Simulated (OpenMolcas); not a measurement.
# Re⁵⁺ among point charges: CASSCF and CASPT2 levels and susceptibility, part 2 of 2

How does a field of 6 point charges split the states of Re⁵⁺, and what χT follows?

OpenMolcas 26.06; ANO-RCC-VDZP, DKH2, active space 2 electrons in 5 orbitals (5d), orbitals: per spin and parity. Surroundings: 6 point charges of -1.7 e arranged as an octahedron (Oh), 1.86 Å from the ion. Earlier steps stand in the parts before.

## 6. CASPT2: IPEA 0.25, imaginary shift 0.1 (closed shells correlated: 5s 5p)

a.inp

```
>>> COPY JOB001 $Project.JobIph
&CASPT2
Multistate=10 1 2 3 4 5 6 7 8 9 10
NoMult
Frozen=14 16
IPEA=0.25
Imaginary=0.1
MaxIter=60
WThr=0.0 0.3 0.05
PrWF=0.5
NoMix
>>> COPY JOB002 $Project.JobIph
&CASPT2
Multistate=15 1 2 3 4 5 6 7 8 9 10 11 12 13 14 15
NoMult
Frozen=14 16
IPEA=0.25
Imaginary=0.1
MaxIter=60
WThr=0.0 0.3 0.05
PrWF=0.5
NoMix
```

Standard output:

```text
Orbital specifications:
      -----------------------

      Symmetry species                           1   2
                                                ag  au
      Frozen orbitals                           14  16
      Inactive orbitals                          1   3
      Active orbitals                            5   0
      Secondary orbitals                        16  13
      Deleted orbitals                           0   0
      Number of basis functions                 36  32
Type of calculation                        SS-CASPT2
      Fock operator                              state-specific
      IPEA shift                                 0.25
      Real shift                                 0.00
      Imaginary shift                            0.10
      The input orbitals will be transformed to quasi-canonical
Reference energy:      -16685.9724244562
      E2 (Non-variational):      -0.1612348408
      Shift correction:          -0.0000498934
      E2 (Variational):          -0.1612847342
      Total energy:          -16686.1337091904
      Residual norm:              0.0000003315
      Reference weight:           0.97377
      Contributions to the CASPT2 correlation energy
      Active & Virtual Only:         -0.0026951825
      One Inactive Excited:          -0.0543159492
      Two Inactive Excited:          -0.1042237091
Reference energy:      -16685.9724244561
      E2 (Non-variational):      -0.1610821277
      Shift correction:          -0.0000496936
      E2 (Variational):          -0.1611318212
      Total energy:          -16686.1335562774
      Residual norm:              0.0000003231
      Reference weight:           0.97383
      Contributions to the CASPT2 correlation energy
      Active & Virtual Only:         -0.0026884596
      One Inactive Excited:          -0.0541931563
      Two Inactive Excited:          -0.1042005118
::    CASPT2 Root  1     Total energy: -16686.13370919
::    CASPT2 Root  2     Total energy: -16686.13355628
::    CASPT2 Root  3     Total energy: -16686.13355523
::    CASPT2 Root  4     Total energy: -16686.07805349
::    CASPT2 Root  5     Total energy: -16686.07829349
::    CASPT2 Root  6     Total energy: -16686.07741954
::    CASPT2 Root  7     Total energy: -16686.03128624
::    CASPT2 Root  8     Total energy: -16686.03130654
::    CASPT2 Root  9     Total energy: -16686.03127426
::    CASPT2 Root 10     Total energy: -16686.01376324
Orbital specifications:
      -----------------------

      Symmetry species                           1   2
                                                ag  au
      Frozen orbitals                           14  16
      Inactive orbitals                          1   3
      Active orbitals                            5   0
      Secondary orbitals                        16  13
      Deleted orbitals                           0   0
      Number of basis functions                 36  32
Type of calculation                        SS-CASPT2
      Fock operator                              state-specific
      IPEA shift                                 0.25
      Real shift                                 0.00
      Imaginary shift                            0.10
      The input orbitals will be transformed to quasi-canonical
Reference energy:      -16685.9158942670
      E2 (Non-variational):      -0.1676675174
      Shift correction:          -0.0000787684
      E2 (Variational):          -0.1677462858
      Total energy:          -16686.0836405528
      Residual norm:              0.0000000407
      Reference weight:           0.97070
      Contributions to the CASPT2 correlation energy
      Active & Virtual Only:         -0.0069359695
      One Inactive Excited:          -0.0540824253
      Two Inactive Excited:          -0.1066491226
Reference energy:      -16685.9158942670
      E2 (Non-variational):      -0.1677884065
      Shift correction:          -0.0000972909
      E2 (Variational):          -0.1678856975
      Total energy:          -16686.0837799644
      Residual norm:              0.0000009747
      Reference weight:           0.97003
      Contributions to the CASPT2 correlation energy
      Active & Virtual Only:         -0.0071779063
      One Inactive Excited:          -0.0539402487
      Two Inactive Excited:          -0.1066702515
::    CASPT2 Root  1     Total energy: -16686.08364055
::    CASPT2 Root  2     Total energy: -16686.08377996
::    CASPT2 Root  3     Total energy: -16686.08372234
::    CASPT2 Root  4     Total energy: -16686.08143724
::    CASPT2 Root  5     Total energy: -16686.08138301
::    CASPT2 Root  6     Total energy: -16686.02833601
::    CASPT2 Root  7     Total energy: -16686.01739151
::    CASPT2 Root  8     Total energy: -16686.01766745
::    CASPT2 Root  9     Total energy: -16686.01769851
::    CASPT2 Root 10     Total energy: -16686.00416030
::    CASPT2 Root 11     Total energy: -16686.00416029
::    CASPT2 Root 12     Total energy: -16686.00339471
::    CASPT2 Root 13     Total energy: -16685.95375624
::    CASPT2 Root 14     Total energy: -16685.95376079
::    CASPT2 Root 15     Total energy: -16685.87593897
```

This run took 4.9 s in all on 1 thread, shared host.

SS-CASPT2: lowest energy less the reference's lowest, -0.1612 hartree; reference weights 0.968 to 0.974.

States without spin-orbit coupling:

```
state  degeneracy  E (cm-1)  free-ion L (%)
  3T1           3         0          F (94)
  1T2           3     10950          D (64)
   1E           2     11456          D (53)
  3T2           3     12221         F (100)
  3T1           3     22456          P (94)
  1A1           1     23104          G (79)
  1T2           3     25464          G (64)
  3A2           1     26303         F (100)
  1T1           3     28466         G (100)
   1E           2     39472          G (53)
  1A1           1     56552          S (79)
```

With spin-orbit coupling:

```json
{"E (cm-1)": "0", "Degeneracy": "2", "Label": "E", "2S+1": "3"}
{"E (cm-1)": "1090", "Degeneracy": "3", "Label": "T2", "2S+1": "3"}
{"E (cm-1)": "8460", "Degeneracy": "3", "Label": "T1", "2S+1": "3"}
{"E (cm-1)": "10930", "Degeneracy": "1", "Label": "A1", "2S+1": "3"}
{"E (cm-1)": "13670", "Degeneracy": "3", "Label": "T2", "2S+1": "3"}
{"E (cm-1)": "17390", "Degeneracy": "1", "Label": "A2", "2S+1": "3"}
{"E (cm-1)": "17640", "Degeneracy": "2", "Label": "E", "2S+1": "1"}
{"E (cm-1)": "21040", "Degeneracy": "3", "Label": "T1", "2S+1": "3"}
{"E (cm-1)": "21450", "Degeneracy": "3", "Label": "T2", "2S+1": "3"}
{"E (cm-1)": "22030", "Degeneracy": "2", "Label": "E", "2S+1": "3"}
{"E (cm-1)": "23530", "Degeneracy": "1", "Label": "A1", "2S+1": "3"}
{"E (cm-1)": "27940", "Degeneracy": "3", "Label": "T1", "2S+1": "3"}
{"E (cm-1)": "28550", "Degeneracy": "3", "Label": "T2", "2S+1": "1"}
{"E (cm-1)": "32590", "Degeneracy": "1", "Label": "A1", "2S+1": "1"}
{"E (cm-1)": "33300", "Degeneracy": "2", "Label": "E", "2S+1": "3"}
{"E (cm-1)": "34790", "Degeneracy": "3", "Label": "T2", "2S+1": "3"}
{"E (cm-1)": "36940", "Degeneracy": "3", "Label": "T1", "2S+1": "1"}
{"E (cm-1)": "39400", "Degeneracy": "3", "Label": "T2", "2S+1": "3"}
{"E (cm-1)": "49020", "Degeneracy": "2", "Label": "E", "2S+1": "1"}
{"E (cm-1)": "66290", "Degeneracy": "1", "Label": "A1", "2S+1": "1"}
```

Powder χT (cm³ K/mol): 0.00 at 2 K, 0.00 at 5 K, 0.00 at 10 K, 0.00 at 20 K, 0.01 at 50 K, 0.02 at 100 K, 0.02 at 150 K, 0.03 at 200 K, 0.04 at 250 K, 0.05 at 300 K.

A ligand-field fit to the states below 45000 cm-1 gives 10Dq = 14086 cm-1, B = 766 cm-1 and C = 3231 cm-1 (C/B = 4.22), with a deviation of 234 cm-1.

## 7. The methods side by side

A. CASSCF
B. SS-CASPT2, IPEA 0.25, imaginary shift 0.1 (closed shells correlated: 5s 5p)

```
method  ground state  first state of that spin (cm-1)  first gap with spin-orbit (cm-1)  χT at 300 K
     A           3T1                        3T2 12170                            1121.7         0.05
     B           3T1                        3T2 12220                            1092.7         0.05
```

## 8. Results

What follows sums up all 2 parts.

| quantity | value |
| --- | --- |
| method | SS-CASPT2, IPEA 0.25, imaginary shift 0.1 (closed shells correlated: 5s 5p) |
| spin-free ground state | 3T1, 3-fold in its orbital part |
| first state of the same spin within the active space | 3T2 at 12200 cm⁻¹ |
| lowest level | 2-fold E, g = 0.00, 0.00, 0.00 |
| next level | 1092.7 cm⁻¹ |
| χT at 300 K | 0.05 cm³ K/mol |
| effective moment at 300 K | 0.62 μB |

Cost by method:

```csv
method,time of its own steps,time with the reference
A. CASSCF,7.7 s,7.7 s
"B. SS-CASPT2, IPEA 0.25, imaginary shift 0.1, +5s 5p",4.9 s,13 s
```

Times are of one thread on a shared host.

**Reading.** The spin-free ground state (3T1) comes to 94 % from free-ion F terms and keeps the highest spin of the shell. χT at 300 K is 0.05, against 1.00 cm³ K/mol for the spin alone, so spin-orbit coupling lowers it. A ligand-field fit to the states below 45000 cm-1 gives 10Dq = 14086 cm-1, B = 766 cm-1 and C = 3231 cm-1 (C/B = 4.22), with a deviation of 234 cm-1. CASPT2 does not keep the components of a term degenerate, and the means are used. The field of point charges can differ much from that of real complexes. This is an electrostatic model: the charges have no orbitals.
